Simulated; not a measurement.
# InGaP2: biaxial against axial strain

Aim: for InGaP2, map the energy over biaxial and axial strain.

Computed with an electronic-structure code (DFT PBEsol, scalar-relativistic, plane waves, PAW, unless a step's input says otherwise).

2 further runs of the same task are left out: 2 set aside as unsound or not needed.

## Step 1: The system as given

The structure is trigonal, space group R3m (No. 160). Conventional cell: a = 3.999 Å, b = 3.999 Å, c = 19.686 Å, α = 90.00°, β = 90.00°, γ = 120.00°. Around In (site symmetry 3m) lie 4 P at 2.49 to 2.54 Å. Around Ga (site symmetry 3m) lie 4 P at 2.35 to 2.42 Å. P (site symmetry 3m) is surrounded by 1 Ga at 2.35 Å and 3 In at 2.49 Å. P (site symmetry 3m) is surrounded by 3 Ga at 2.42 Å and 1 In at 2.54 Å.

As a file:

```
CELL_PARAMETERS angstrom
1.99950 1.15441 6.56187
-1.99950 1.15441 6.56187
0.00000 -2.30882 6.56187
ATOMIC_POSITIONS crystal
In 0.50071 0.50071 0.50071
Ga 0.00006 0.00006 0.00006
P 0.11936 0.11936 0.11936
P 0.62986 0.62986 0.62986
```

It goes back to an entry of the Materials Project, which need not be the stable form.

It is the result of an earlier relaxation at this level (volume 22.72 Å³/atom; gap on the mesh: 0.66 eV).

## Step 2: The undisturbed cell

Contents of input.yaml:

```yaml
crystal:
  lattice:
    - [1.9994999444, 1.1544118311, 6.5618686715]
    - [-1.9994999444, 1.1544118311, 6.5618686715]
    - [0.0, -2.3088236623, 6.5618686714]
  atoms:
    - { symbol: In, position: [0.5007126257, 0.5007126257, 0.5007126257] }
    - { symbol: Ga, position: [6.39492e-05, 6.39492e-05, 6.39492e-05] }
    - { symbol: P, position: [0.11936314, 0.11936314, 0.11936314] }
    - { symbol: P, position: [0.629859285, 0.629859285, 0.629859285] }
basis:
  ecutwfc: 420
kpoints:
  mp_grid: { grid: [12, 12, 12] }
hamiltonian:
  xc: pbesol
scf:
  occupations: { method: gaussian, width: 0.05 }
output:
  forces: true
  stress: true
  eigenvalues: true
  write_density: true
  write_potential: true
  elf: true
  volumetric_format: npy
```

Run with:

```bash
$ dft run input.yaml --threads 2 --pin off --max-ram 5120MiB --backend cpu --events-out ev --progress --plain --runs-dir out
```

Log:

```text
Warning: RAYON_NUM_THREADS=2 ignored (pool sized by the plan → 2); use --threads N
basis.fft_grid_basis auto: the FFT boxes are laid along the combinations [[1, -1, 0], [0, 1, 0], [0, -1, 1]] of the cell's own vectors, 3.999, 6.956 and 3.999 Å long. The dense box has 27×48×27 points. Along the cell's own vectors, as sized, it would have 48×48×48, 3.16 times as many. Of the 6 symmetry operations that the crystal satisfies within crystal.symmetry.tolerance (time reversal apart; of a slab, those that keep its plane) the dense box along the cell's own vectors carries 6, and the one as laid loses 4 of those. basis.fft_grid_basis: typed keeps the cell's own vectors: state it where this run's energies or levels are differenced outside the engine with another run's, or held beside a run that keeps those vectors. Those combinations have planes normal to reciprocal vector 3, as the cell's own vectors have. Each planar average written beside output.write_density, output.write_potential has a row for each plane of the box: 27. The volumetric files lie along those combinations, not along the cell's own vectors: a cube or XSF file states them, and fields.json those of NumPy files.
Engine: dft, x86_64-unknown-linux-gnu
Pseudopotentials: kind: paw
Pseudopotential: In, paw, valence charge 13, recommended cutoff 420 eV (normal), In.paw
Pseudopotential: Ga, paw, valence charge 13, recommended cutoff 420 eV (normal), Ga.paw
Pseudopotential: P, paw, valence charge 5, recommended cutoff 420 eV (normal), P.paw
Functional definition: PBEsol
  exchange = pbesol_x
  correlation = pbesol_c
Crystal: 4 atoms, lattice volume = 90.878 Å³
Basis set: ecut = 420 eV, 1779 PW (Γ), FFT grids on a1−a2, a2, −a2+a3, exchange–correlation on 54×96×54 points (8 copies of the dense FFT grid, shifted against one another)
Bands: 22, of which v1, the nominal top of the filled ones, is band 18 counted from 1 (17 counted from 0)
Symmetry: 6 space group operations
Space group: R3m (ITA 160), of the structure as read, at distance tolerance 4.5e-5 Å
k-points: 189 of 1728 (time reversal used)
Non-local potential: In, projectors of the file, l = 0: 2, l = 1: 2, l = 2: 2, l = 3: 2
Non-local potential: Ga, projectors of the file, l = 0: 2, l = 1: 2, l = 2: 3, l = 3: 1
Non-local potential: P, projectors of the file, l = 0: 2, l = 1: 2, l = 2: 2
PAW form: soft (Blöchl's): semilocal exchange-correlation on the pseudo side does not see the compensation charge
PAW frozen core: In, regenerated for the run's functional, and the local potential with it (the file was generated under x = pbe(κ = 0.804, μ = 0.2195149727645171), c = pbe(β = 0.06672455060314922))
PAW frozen core: Ga, regenerated for the run's functional, and the local potential with it (the file was generated under x = pbe(κ = 0.804, μ = 0.2195149727645171), c = pbe(β = 0.06672455060314922))
PAW frozen core: P, regenerated for the run's functional, and the local potential with it (the file was generated under x = pbe(κ = 0.804, μ = 0.2195149727645171), c = pbe(β = 0.06672455060314922))
PAW one-centre angular grid: In, 590 points (default); XC on 64 Gauss nodes
PAW one-centre angular grid: Ga, 590 points (default); XC on 64 Gauss nodes
PAW one-centre angular grid: P, 110 points (default); XC on 64 Gauss nodes
Initial density: superposition of atomic densities (neutral atoms: chi_scale 0, normalization atom), corrected by the library's trained network
Initial wavefunctions: pseudopotential atomic-orbital guess
Functional: x = pbesol(κ = 0.804, μ = 0.12345679012345678), c = pbesol(β = 0.046)
SCF iter   1: F=—  HF=-10749.795007 eV  |F-HF|=—  |Δ(HF+E_count)|=         —  Δρ=5.08e-3  dr2=3.91e-2  ethr=1.77e-3  ⟨swp⟩=6.6  Hψ=22304  notcnv=0
preconditioner: auto → Resta (q_TF=auto, 2.338 Å⁻¹)  ε∞=4.0  [insulator: Δε(μ)=0.657 eV  Ē_g=13.481 eV  σ=0.050 eV  W_gap=1.00  n_scr=22 (ndim 8)  ℏωp=23.4 eV  f_vac=0.015  D(μ)=0.00/eV (n_scr^D=0)  ε∞_Penn≈4.0]
SCF iter   2: F=—  HF=-10749.781303 eV  |F-HF|=—  |Δ(HF+E_count)|=   1.37e-2  Δρ=2.26e-3  dr2=7.14e-3  ethr=1.09e-4  ⟨swp⟩=2.0  Hψ=6977  notcnv=0
SCF iter   3: F=—  HF=-10749.779731 eV  |F-HF|=—  |Δ(HF+E_count)|=   1.57e-3  Δρ=6.98e-4  dr2=4.86e-4  ethr=1.98e-5  ⟨swp⟩=2.0  Hψ=7549  notcnv=0
SCF iter   4: F=—  HF=-10749.779655 eV  |F-HF|=—  |Δ(HF+E_count)|=   7.64e-5  Δρ=3.24e-4  dr2=1.56e-4  ethr=1.35e-6  ⟨swp⟩=2.0  Hψ=7568  notcnv=0
SCF iter   5: F=—  HF=-10749.779690 eV  |F-HF|=—  |Δ(HF+E_count)|=   3.52e-5  Δρ=1.09e-4  dr2=1.76e-5  ethr=4.32e-7  ⟨swp⟩=2.0  Hψ=7603  notcnv=0
SCF iter   6: F=—  HF=-10749.779700 eV  |F-HF|=—  |Δ(HF+E_count)|=   1.07e-5  Δρ=3.68e-5  dr2=1.50e-6  ethr=4.89e-8  ⟨swp⟩=2.0  Hψ=6651  notcnv=0
SCF iter   7: F=-10749.779702 eV  HF=-10749.779702 eV  |F-HF|=8.25e-8  |Δ(HF+E_count)|=   1.90e-6  Δρ=8.62e-6  dr2=7.79e-8  ethr=2.78e-10  ⟨swp⟩=11.0  Hψ=35350  notcnv=0
SCF 1 converged in 7 iterations: F = -10749.779702 eV  dr2 = 7.79e-8
SCF converged after 7 iterations
Free energy (F): -10749.779702 eV
Harris-Foulkes:  -10749.779702 eV  (|F-HF|=8.25e-8)
Internal energy: -10749.779702 eV  (E = F + TS)
E sigma→0 (E₀):  -10749.779702 eV
Fermi energy:    7.377224 eV
--- Per-component energies (eV) ---
  E_band       = -114.623836
  E_kinetic    = 499.495676
  E_local      = -3617.835346  (includes V_loc(G=0)·N_el)
  E_nonlocal   = 863.097880
  E_hartree    = 1575.518041
  E_xc         = -403.586628
  E_vxc        = -278.930718  (∫ρ·V_xc dr)
  E_paw        = -7143.126266  (= ΣΔE_a)
  E_vpaw       = -731.487574  (= ΣTr[D̂ρ^β])
  E_aug_tail   = -0.000079  (compensation charges beyond the density's cutoff)
  E_ewald      = -2524.534053
  E_core_change = 1.191072  (= ΣΔE_core)
  E_smearing   = -0.000000  (= −TS)
  E_closure    = -0.000000  (closes the sum)
  Σ components = -10749.779702   (vs F -10749.779702, Δ=0.00e0)
--- Forces (eV/Å), atoms counted from 1 ---
  atom   1  In     0.00000000    -0.00000000     0.00099375
  atom   2  Ga     0.00000000     0.00000000    -0.00081790
  atom   3  P      0.00000000     0.00000000    -0.00003808
  atom   4  P     -0.00000000     0.00000000    -0.00016026
  max |Σ_I F_I| component: 2.25e-5 eV/Å
--- Stress (GPa, compression-positive) ---
       -0.005509       0.000000       0.000000
        0.000000      -0.005509       0.000000
        0.000000       0.000000      -0.009938
  P = ⅓ Tr σ = -0.0070 GPa (-0.070 kbar)
--- Band table (eV; the first three rows and the last of 189) ---
  k-point 0: bands = ["-7.7481", "-7.6828", "-7.6828", "-7.6158", "-7.6158", "-7.2347", "-7.1636", "-7.1636", "-7.0058", "-7.0058", "-5.0705", "-3.1404", "0.6700", "5.7923", "5.7923", "6.8248", "7.0474", "7.0474", "7.7045", "8.6908", "10.7615", "10.7615"]
  k-point 1: bands = ["-7.7473", "-7.6854", "-7.6808", "-7.6168", "-7.6156", "-7.2360", "-7.1664", "-7.1584", "-7.0090", "-7.0052", "-4.9917", "-3.0881", "0.7211", "5.1938", "5.6983", "6.2816", "6.7555", "6.8815", "8.3544", "9.1445", "10.6360", "10.9974"]
  k-point 2: bands = ["-7.7458", "-7.6918", "-7.6755", "-7.6192", "-7.6148", "-7.2473", "-7.1657", "-7.1446", "-7.0172", "-7.0028", "-4.7612", "-2.9400", "0.8517", "4.1937", "5.1403", "5.4674", "6.4209", "6.4944", "9.0587", "9.7599", "10.4565", "11.3300"]
  k-point 188: bands = ["-7.7455", "-7.6820", "-7.6820", "-7.6151", "-7.6151", "-7.2426", "-7.1650", "-7.1650", "-7.0063", "-7.0063", "-4.4949", "-4.1644", "3.0433", "3.3421", "6.0065", "6.0065", "6.6536", "6.6536", "8.2069", "9.4183", "11.2459", "11.2459"]
```

Run time: 51 s. Hardware: 2 threads of Intel Xeon at 2.50GHz (Skylake/Cascade Lake), shared host; peak memory 0.61 GiB.

The maps below are laid out on this run's own conventional cell (a, b, c = 3.999, 3.999, 19.686 Å).

Density in a lattice plane of the grid's cell (edges 4.00 and 19.69 Å, at 0.333 of the third edge), which holds In and Ga and P.

Values in e/Å³, 12 rows by 6 columns:
```
 0.09  0.04  0.09  0.35  0.65  0.35
 0.22  0.15  0.23  2.35 11.67  2.52
 0.11  0.15  0.11  0.07  0.06  0.06
 0.22  0.40  0.21  0.06  0.02  0.06
 0.09  0.14  0.09  0.03  0.02  0.03
 0.23  0.27  0.22  0.33  0.44  0.33
 0.11  0.04  0.11  0.47  0.79  0.47
 0.22  0.17  0.21  1.29 38.66  1.61
 0.09  0.12  0.09  0.05  0.05  0.05
 0.22  0.40  0.22  0.06  0.03  0.06
 0.11  0.18  0.11  0.04  0.02  0.04
 0.22  0.19  0.22  0.47  0.61  0.47
```
Columns run along the first of these edges and rows up along the second, over one cell in 6 and 12 even steps from the bottom left corner. Atoms in the plane (fractional): In at (0.67, 0.83), Ga at (0.67, 0.33), P at (0.67, 0.45), P at (0.67, 0.96).

ELF in the same plane.

Ten even steps from ' ' (0.01) to '@' (0.86):
```
**::**%%  ##
..  ::******
::::::::  ::
**%%**::::::
==++==......
::--::      
##%%##..  ..
++##++      
..::..      
--::--%%%%%%
##::##%%  ##
::  ::%%@@%%
------::  ::
######--::--
--==--......
::::::      
++++==..  ..
**%%**    ..
..::..  ..  
++::++@@%%@@
```
Columns run along the first of these edges and rows up along the second, over one cell in 6 and 20 even steps from the bottom left corner. Atoms in the plane (fractional): In at (0.67, 0.83), Ga at (0.67, 0.33), P at (0.67, 0.45), P at (0.67, 0.96).

Both are smooth fields of the valence electrons: close to the nuclei they are not physical.

The highest ELF values outside the cores: 0.91 on the P–Ga line, 0.8 Å from P; 0.91 in the shell around P, 0.7 Å from P; 0.90 on the P–In line, 0.8 Å from P.

The reference gives a free energy of -10749.7797 eV, pressure -0.01 GPa, largest force 0.001 eV/Å and gap on the mesh 0.66 eV.

## Step 3: Changing settings: dispersion d4

input.yaml, as its differences from that of step 2:

```diff
@@ -16,2 +16,3 @@
   xc: pbesol
+  dispersion: d4
 scf:
@@ -20,7 +21,3 @@
   forces: true
+  eigenvalues: true
   stress: true
-  eigenvalues: true
-  write_density: true
-  write_potential: true
-  elf: true
-  volumetric_format: npy
```

Run with:

```bash
$ dft run input.yaml --threads 2 --pin off --max-ram 5120MiB --backend cpu --events-out ev --progress --plain --runs-dir out
```

Log, cut to the lines that bear on the results:

```text
Warning: RAYON_NUM_THREADS=2 ignored (pool sized by the plan → 2); use --threads N
[...]
[... 5 set-up lines as earlier in the session ...]
[...]
Crystal: 4 atoms, lattice volume = 90.878 Å³
[...]
  atom   1  In     0.00000000    -0.00000000     0.00173737
  atom   2  Ga     0.00000000     0.00000000    -0.00157331
  atom   3  P      0.00000000    -0.00000000     0.00162984
  atom   4  P      0.00000000     0.00000000    -0.00181564
[...]
--- Stress (GPa, compression-positive) ---
       -1.428759       0.000000       0.000000
        0.000000      -1.428759       0.000000
        0.000000       0.000000      -1.432464
  P = ⅓ Tr σ = -1.4300 GPa (-14.300 kbar)
--- Band table (eV; the first three rows and the last of 189) ---
[... band rows left out ...]
[...]
```

It took 37 s on 2 threads of Intel Xeon at 2.50GHz (Skylake/Cascade Lake), shared host; peak memory 0.6 GiB.

| run | ending | energy change | pressure (GPa) | gap (eV) | force (eV/Å) | cycles | time |
| --- | --- | --- | --- | --- | --- | --- | --- |
| step 2 | converged | 0 | 0.0 | 0.66 | 0.00 | 7 | 51 s |
| variant | converged | -215.4 meV/atom (offset of the dispersion model) | -1.4 | 0.66 | 0.00 | 7 | 37 s |

Changing the dispersion term moves the energy by -215.4 meV/atom, and the pressure goes from 0.0 to -1.4 GPa. The dispersion term adds attraction between atoms and pulls the pressure down.

## Step 4: Setting up biaxial against axial strain

The cell is strained by p along both x and y and by q along z, with fractional coordinates fixed.

## Step 5: p = -0.080, q = -0.080

input.yaml, as its differences from that of step 2:

```diff
@@ -2,5 +2,5 @@
   lattice:
-    - [1.9994999444, 1.1544118311, 6.5618686715]
-    - [-1.9994999444, 1.1544118311, 6.5618686715]
-    - [0.0, -2.3088236623, 6.5618686714]
+    - [1.8395399488, 1.0620588845, 6.0369191778]
+    - [-1.8395399488, 1.0620588845, 6.0369191778]
+    - [0.0, -2.1241177694, 6.0369191777]
   atoms:
@@ -22,5 +22 @@
   eigenvalues: true
-  write_density: true
-  write_potential: true
-  elf: true
-  volumetric_format: npy
```

Run with:

```bash
$ dft run input.yaml --threads 2 --pin off --max-ram 5120MiB --backend cpu --events-out ev --progress --plain --runs-dir out
```

Log, cut to the lines that bear on the results:

```text
Warning: RAYON_NUM_THREADS=2 ignored (pool sized by the plan → 2); use --threads N
[...]
[... 5 set-up lines as earlier in the session ...]
[...]
Crystal: 4 atoms, lattice volume = 70.766 Å³
[...]
  atom   1  In     0.00000000    -0.00000000     0.57946382
  atom   2  Ga    -0.00000000     0.00000000    -0.52579582
  atom   3  P     -0.00000000     0.00000000    -0.39752763
  atom   4  P      0.00000000    -0.00000000     0.34387386
[...]
--- Stress (GPa, compression-positive) ---
       32.132677       0.000000       0.000000
        0.000000      32.132677      -0.000000
        0.000000      -0.000000      33.295329
  P = ⅓ Tr σ = 32.5202 GPa (325.202 kbar)
--- Band table (eV; the first three rows and the last of 189) ---
[... band rows left out ...]
[...]
```

Run time: 32 s. Hardware: 2 threads of Intel Xeon at 2.50GHz (Skylake/Cascade Lake), shared host; peak memory 0.54 GiB.

## Step 6: A run with other settings

input.yaml, as its differences from that of step 5:

```diff
@@ -13,3 +13,3 @@
 kpoints:
-  mp_grid: { grid: [12, 12, 12] }
+  mp_grid: { grid: [1, 1, 1] }
 hamiltonian:
@@ -18,5 +18,6 @@
   occupations: { method: gaussian, width: 0.05 }
+  max_iter: 60
 output:
   forces: true
+  eigenvalues: true
   stress: true
-  eigenvalues: true
```

Run with:

```bash
$ dft run input.yaml --threads 2 --pin off --max-ram 5120MiB --backend cpu --events-out ev --progress --plain --runs-dir out
```

Log, cut to the lines that bear on the results:

```text
Warning: RAYON_NUM_THREADS=2 ignored (pool sized by the plan → 2); use --threads N
[...]
[... 5 set-up lines as earlier in the session ...]
[...]
Crystal: 4 atoms, lattice volume = 70.766 Å³
[...]
--- Forces (eV/Å), atoms counted from 1 ---
  atom   1  In     0.00000000    -0.00000000     3.02753382
  atom   2  Ga     0.00000000    -0.00000000     1.42508134
  atom   3  P     -0.00000000     0.00000000    -4.28711337
  atom   4  P     -0.00000000     0.00000000    -0.16562911
[...]
--- Stress (GPa, compression-positive) ---
       88.848186       0.000000       0.000000
        0.000000      88.848186       0.000000
        0.000000       0.000000      54.185653
  P = ⅓ Tr σ = 77.2940 GPa (772.940 kbar)
--- Band table (eV) ---
[... band rows left out ...]
```

Run time: 2.2 s. Hardware: 2 threads of Intel Xeon at 2.50GHz (Skylake/Cascade Lake), shared host; peak memory 0.32 GiB.

## Step 7: Checking the result

The run converged and reported no error. It gives a pressure of 77 GPa and a largest force of 4.3 eV/Å, far from the sound run.

The suspect setting: kpoints.mp_grid.grid is [1, 1, 1]. Band dispersion is ignored when only one k-point is used.

To undo it: set kpoints.mp_grid.grid to [12, 12, 12].

| run | ending | energy change | pressure (GPa) | gap (eV) | force (eV/Å) | cycles | time |
| --- | --- | --- | --- | --- | --- | --- | --- |
| step 5 | converged | 0 | 32.5 | 0.81 | 0.58 | 7 | 32 s |
| altered | converged | +5.49 eV/atom | 77.3 | 1.30 | 4.29 | 9 | 2.2 s |

Changing the k-point mesh moves the energy by +5.49 eV/atom, and the pressure goes from 32.5 to 77.3 GPa, the gap on the mesh goes from 0.81 to 1.30 eV and the largest force goes from 0.58 to 4.29 eV/Å. The energy is not variational in the mesh, so the sign tells nothing. A gap read on a mesh depends on which points the mesh holds, and a coarse mesh shifts the density too. Cost: 9 SCF cycles against 7, 2.2 s against 32 s.

## Step 8: Point p = -0.080, q = 0.000

input.yaml, as its differences from that of step 5:

```diff
@@ -2,5 +2,5 @@
   lattice:
-    - [1.8395399488, 1.0620588845, 6.0369191778]
-    - [-1.8395399488, 1.0620588845, 6.0369191778]
-    - [0.0, -2.1241177694, 6.0369191777]
+    - [1.8395399488, 1.0620588845, 6.5618686715]
+    - [-1.8395399488, 1.0620588845, 6.5618686715]
+    - [0.0, -2.1241177694, 6.5618686714]
   atoms:
@@ -22 +22,5 @@
   eigenvalues: true
+  write_density: true
+  write_potential: true
+  elf: true
+  volumetric_format: npy
```

Run with:

```bash
$ dft run input.yaml --threads 2 --pin off --max-ram 5120MiB --backend cpu --events-out ev --progress --plain --runs-dir out
```

Log:

```text
[... 37 lines left out ...]
SCF 1 converged in 7 iterations: F = -10748.849335 eV  dr2 = 2.61e-8
SCF converged after 7 iterations
Free energy (F): -10748.849335 eV
Harris-Foulkes:  -10748.849335 eV  (|F-HF|=1.90e-8)
Internal energy: -10748.849335 eV  (E = F + TS)
E sigma→0 (E₀):  -10748.849335 eV
Fermi energy:    9.934750 eV
--- Per-component energies (eV) ---
  E_band       = -49.232627
  E_kinetic    = 511.914828
  E_local      = -3409.155323  (includes V_loc(G=0)·N_el)
  E_nonlocal   = 864.189207
  E_hartree    = 1499.594307
  E_xc         = -409.623374
  E_vxc        = -286.699906  (∫ρ·V_xc dr)
  E_paw        = -7141.797063  (= ΣΔE_a)
  E_vpaw       = -728.670728  (= ΣTr[D̂ρ^β])
  E_aug_tail   = -0.000098  (compensation charges beyond the density's cutoff)
  E_ewald      = -2665.162891
  E_core_change = 1.191072  (= ΣΔE_core)
  E_smearing   = -0.000000  (= −TS)
  E_closure    = -0.000000  (closes the sum)
  Σ components = -10748.849335   (vs F -10748.849335, Δ=0.00e0)
--- Forces (eV/Å), atoms counted from 1 ---
  atom   1  In     0.00000000    -0.00000000     1.73221585
  atom   2  Ga     0.00000000    -0.00000000     0.86176804
  atom   3  P      0.00000000     0.00000000    -1.69821479
  atom   4  P      0.00000000     0.00000000    -0.89577092
  max |Σ_I F_I| component: 1.81e-6 eV/Å
--- Stress (GPa, compression-positive) ---
       25.297042       0.000000       0.000000
        0.000000      25.297042       0.000000
        0.000000       0.000000       6.292032
  P = ⅓ Tr σ = 18.9620 GPa (189.620 kbar)
--- Band table (eV; the first three rows and the last of 189) ---
  k-point 0: bands = ["-5.8346", "-5.7585", "-5.7585", "-5.6242", "-5.6242", "-5.4452", "-5.3942", "-5.3942", "-5.0977", "-5.0977", "-4.0951", "-2.0432", "2.0154", "8.2092", "8.2092", "8.8603", "9.6107", "9.6107", "10.7138", "11.7596", "13.0259", "13.3694"]
  k-point 1: bands = ["-5.8376", "-5.7592", "-5.7542", "-5.6268", "-5.6236", "-5.4743", "-5.3835", "-5.3727", "-5.1061", "-5.0966", "-3.9868", "-1.9641", "2.0988", "7.5191", "8.0611", "8.7310", "8.9398", "9.3925", "11.0058", "12.2236", "13.1517", "13.5628"]
  k-point 2: bands = ["-5.8482", "-5.7601", "-5.7428", "-5.6336", "-5.6216", "-5.5302", "-5.3556", "-5.3315", "-5.1266", "-5.0920", "-3.6754", "-1.7325", "2.3310", "6.2339", "7.5300", "7.7081", "8.5106", "8.8952", "11.4523", "12.2702", "13.0563", "14.2277"]
  k-point 188: bands = ["-5.8279", "-5.7571", "-5.7571", "-5.6221", "-5.6221", "-5.4750", "-5.3973", "-5.3973", "-5.0985", "-5.0985", "-3.4766", "-3.1063", "4.6331", "4.8132", "8.3753", "8.3753", "9.2853", "9.2853", "11.6779", "12.8080", "13.7290", "13.7290"]
```

Run time: 44 s. Hardware: 2 threads of Intel Xeon at 2.50GHz (Skylake/Cascade Lake), shared host; peak memory 0.57 GiB.

The maps below are laid out on this run's own conventional cell (a, b, c = 3.679, 3.679, 19.686 Å).

Density in a lattice plane of the grid's cell (edges 3.68 and 19.69 Å, at 0.000 of the third edge), which holds In and Ga and P.

Values in e/Å³, 12 rows by 6 columns:
```
 0.05  0.07  0.11  0.15  0.11  0.07
 0.05  0.10  0.31  0.53  0.31  0.10
 0.03  0.05  0.14  0.23  0.14  0.05
 0.61  0.54  0.29  0.26  0.30  0.54
 0.66  0.39  0.11  0.05  0.11  0.39
12.96  3.10  0.31  0.20  0.31  3.10
 0.07  0.08  0.14  0.19  0.14  0.08
 0.04  0.09  0.30  0.52  0.29  0.09
 0.02  0.04  0.11  0.17  0.11  0.04
 0.47  0.39  0.31  0.38  0.31  0.39
 0.78  0.52  0.14  0.06  0.14  0.52
52.31  1.86  0.29  0.23  0.29  1.86
```
Columns run along the first of these edges and rows up along the second, over one cell in 6 and 12 even steps from the bottom left corner. Atoms in the plane (fractional): In at (0.00, 0.50), Ga at (0.00, 0.00), P at (0.00, 0.12), P at (1.00, 0.63).

ELF in the same plane.

Ten even steps from '0' (0.00) to '9' (0.83):
```
237773
002320
012221
027772
005750
432223
097379
895159
222022
013631
327872
002420
014441
028982
004640
222222
495259
286168
541014
616761
```
Columns run along the first of these edges and rows up along the second, over one cell in 6 and 20 even steps from the bottom left corner. Atoms in the plane (fractional): In at (0.00, 0.50), Ga at (0.00, 0.00), P at (0.00, 0.12), P at (1.00, 0.63).

Both are smooth fields of the valence electrons: close to the nuclei they are not physical.

Maxima of ELF outside the ion cores: 0.91 on the P–Ga line, 0.7 Å from P; 0.90 on the P–In line, 0.8 Å from P.

(Part 1 of 3 ends here.)
